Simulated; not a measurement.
The system is VPt.

```
Pt V
1.0
     1.37178    0.79200    4.46449
    -1.37178    0.79200    4.46449
     0.00000   -1.58399    4.46449
Pt V
1 1
Cartesian
  0.0000 0.0000 0.0000
  0.0000 0.0000 6.6967
```

The cell comes from a database or a generator and needn't be the stable form of this composition.

```yaml
Program: an electronic-structure code
Task: single point
Functional: PBE
Potentials_or_basis: built-in PAW
Cutoff: "420 eV (not typed: the program's choice for these potentials)"
k_mesh: 11 × 11 × 11
Occupations: fermi-dirac, width 0.05 eV
Spin: collinear spin, ferromagnetic start
Starting_moments: "[0.0, 2.0] μB"
```

On this cell: pressure -0.8 GPa; largest force under 0.003 eV/Å; net moment 0.00 μB per cell; band gap on the k mesh none (metal or under the smearing width).

The same run follows on a disturbed copy (atoms moved at random, drawn with an rms of 0.05 Å):

```
Pt V
1.0
     1.37178    0.79200    4.46449
    -1.37178    0.79200    4.46449
     0.00000   -1.58399    4.46449
Pt V
1 1
Direct
  0.02822 0.00236 0.97084
  0.51040 0.48313 0.50037
```

**Question.** What changes?

**Answer.** The energy (extrapolated to zero smearing) moves by +5.1 meV/atom; pressure -0.6 GPa; largest force 0.280 eV/Å; net moment 0.00 μB per cell; band gap on the k mesh none (metal or under the smearing width).

Forces in eV/Å, atoms in the order of the input:
```
Pt   0.004 -0.178 -0.216
V   -0.004  0.178  0.216
```

Stress tensor (GPa, compression positive):
```
-1.36  0.00  0.00
 0.00 -1.12  0.38
 0.00  0.38  0.77
```

Caveats: the starting moments weren't kept.

Cost: of two timed runs behind this (PBE single point; inputs of 2 atoms), the shorter took 7.7 s of wall time and the longer 47 s, on 2 threads of Arm Neoverse V2. Launch command: `dft run input.yaml --threads 2 --pin off --max-ram 5120MiB --backend cpu --events-out ev --progress --plain --runs-dir out`. The hosts were shared, so the times are rough. The program was a development build.
